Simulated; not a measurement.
Program: an electronic-structure code.

Input file:

```yaml
crystal:
  lattice:
    - [-3.081, -5.336449, 0.0]
    - [4.6215, -2.668224, 0.0]
    - [0.0, 0.0, 5.031]
  atoms:
    - { symbol: Al, position: [0.50176071, 0.34204022, 0.00703824] }
    - { symbol: Al, position: [0.50133975, 0.6704729, 0.50785617] }
    - { symbol: "N", position: [0.50385068, 0.342126, 0.37877087] }
    - { symbol: "N", position: [0.49782711, 0.66373299, 0.8805828] }
    - { symbol: Al, position: [0.24526913, 0.82878972, -0.00266472] }
    - { symbol: Ti, position: [0.24539186, 0.16712795, 0.50594483] }
    - { symbol: "N", position: [0.24902218, 0.82281826, 0.37448129] }
    - { symbol: "N", position: [0.27780423, 0.15412537, 0.87484227], spin: 0.16 }
    - { symbol: Al, position: [-0.0065678, 0.66554595, 0.50766629] }
    - { symbol: "N", position: [-0.00455321, 0.33282571, 0.41608556] }
    - { symbol: "N", position: [-0.00311693, 0.70547371, 0.86639554] }
    - { symbol: Al, position: [0.75012358, 0.83232114, 0.00101909] }
    - { symbol: Al, position: [0.74928381, 0.16421939, 0.50706466] }
    - { symbol: "N", position: [0.74533913, 0.83391228, 0.37594883] }
    - { symbol: "N", position: [0.71494327, 0.14993511, 0.86971726], spin: 0.31 }
magnetization:
  spin_polarized: true
total_charge: -1
basis:
  ecutwfc: 420.0
kpoints:
  mp_grid: { grid: [2, 2, 2] }
hamiltonian:
  xc: pbe
  dispersion: d3bj
  pseudopotentials: { kind: paw, paw: { folder: soft_1 } }
scf:
  occupations: { method: gaussian, width: 0.05 }
  lower_state_search: "off"
  max_iter: 91
neb:
  images: 0
  f_tol: 0.05
  max_iterations: 8
  order_check: false
  climbing: immediate
  final_atoms:
    - { symbol: Al, position: [0.49871247, 0.3362467, 0.00605931] }
    - { symbol: Al, position: [0.49770178, 0.66816963, 0.49990766] }
    - { symbol: "N", position: [0.53314668, 0.35061289, 0.36874206] }
    - { symbol: "N", position: [0.50247348, 0.66662523, 0.87486447] }
    - { symbol: Al, position: [0.25459407, 0.83507734, 0.00673422] }
    - { symbol: Ti, position: [0.00213702, 0.33358373, 0.00492773] }
    - { symbol: "N", position: [0.25109336, 0.79555188, 0.36560887] }
    - { symbol: "N", position: [0.25206845, 0.16805146, 0.91589002] }
    - { symbol: Al, position: [0.00281045, 0.67192012, 0.4963161] }
    - { symbol: "N", position: [-0.03044012, 0.34687435, 0.37388475] }
    - { symbol: "N", position: [-0.00095661, 0.67786157, 0.87350441] }
    - { symbol: Al, position: [0.74654354, 0.82979714, 0.00651237] }
    - { symbol: Al, position: [0.74612628, 0.15808161, 0.50596766] }
    - { symbol: "N", position: [0.75008757, 0.8367192, 0.37939217] }
    - { symbol: "N", position: [0.74390151, 0.15816041, 0.87768821] }
```

Launched with:

```bash
$ dft run input.yaml --threads 1 --pin off --max-ram 3072MiB --backend cpu --events-out ev --progress --plain --runs-dir out
```

Question: Does this input run?

Answer: The input was rejected before any iteration.

```
Error: invalid value for `neb.images`: must be ≥ 1; got 0
```

The PBE-D3(BJ) path search behind this (15 atoms in its input) lasted 0.02 s of wall time on one thread of Arm Neoverse V2. The host was shared, and the program was a development build.
